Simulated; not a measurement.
# ZnSe: the cost of one run

Method: DFT PBE, scalar-relativistic, plane waves, PAW.

11 further runs of the same task are left out: 11 set aside as unsound or not needed.

**1. The system as given**

Symmetry: F-43m, No. 216, cubic system. The conventional cell has a = 5.732 Å, b = 5.732 Å, c = 5.732 Å, α = 90.00°, β = 90.00°, γ = 90.00°. Around Zn (site symmetry -43m) lie 4 Se at 2.48 Å. Se (site symmetry -43m) has 4 Zn at 2.48 Å as nearest neighbours.

As a file:

```xyz
2
Lattice="0.0000 2.8658 2.8658 2.8658 0.0000 2.8658 2.8658 2.8658 0.0000" Properties=species:S:1:pos:R:3 pbc="T T T"
Zn    0.0000    0.0000    0.0000
Se    4.2987    4.2987    4.2987
```

This cell was relaxed beforehand with the same method: volume 23.54 Å³/atom, gap on the mesh 1.15 eV.

**2. What is varied**

The energy is mapped over a normal mode and a strain (zone-centre modes of the cell shown).

- amplitude of mode 4 (195 cm⁻¹), largest displacement in the unstrained cell: 11 values from −0.085 to 0.085 Å
- equal normal strain along x, y and z: 7 values from −2.50 to 2.50 %

Nothing else is relaxed (the pattern is fixed in fractional coordinates). Energies count from the relaxed high-symmetry cell. Points are written as (first, second).

The modes come from a phonon run on the reference cell, made beforehand.

Displacement patterns for an amplitude of 1 (Å):

```csv
atom,x1,y1,z1
Zn1,1.000,0.000,0.000
Se2,-0.828,0.000,0.000
```

**3. Grid point (−0.085 Å, −2.50 %)**

The input, input.yaml:

```yaml
crystal:
  lattice:
    - [0.0, 2.794187283, 2.794187283]
    - [2.794187283, 0.0, 2.794187283]
    - [2.794187283, 2.794187283, 0.0]
  atoms:
    - { symbol: Zn, position: [0.0148298936, -0.0148298936, -0.0148298936] }
    - { symbol: Se, position: [0.7377223482, 0.7622776518, 0.7622776518] }
basis:
  ecutwfc: 520.0
kpoints:
  mp_grid: { grid: [8, 8, 8] }
hamiltonian:
  xc: pbe
  pseudopotentials: { kind: paw, paw: { folder: soft_1 } }
scf:
  occupations: { method: gaussian, width: 0.05 }
output:
  forces: true
  stress: true
  eigenvalues: true
```

Launch:

```sh
$ dft run input.yaml --threads 1 --pin off --max-ram 2048MiB --backend cpu --events-out ev --progress --plain --runs-dir out
```

Q: Estimate wall time and peak memory on 1 thread of Intel Xeon Platinum 8259CL at 2.50GHz (Skylake/Cascade Lake), shared host.

About 9.8 s, with a peak of 0.47 GiB.
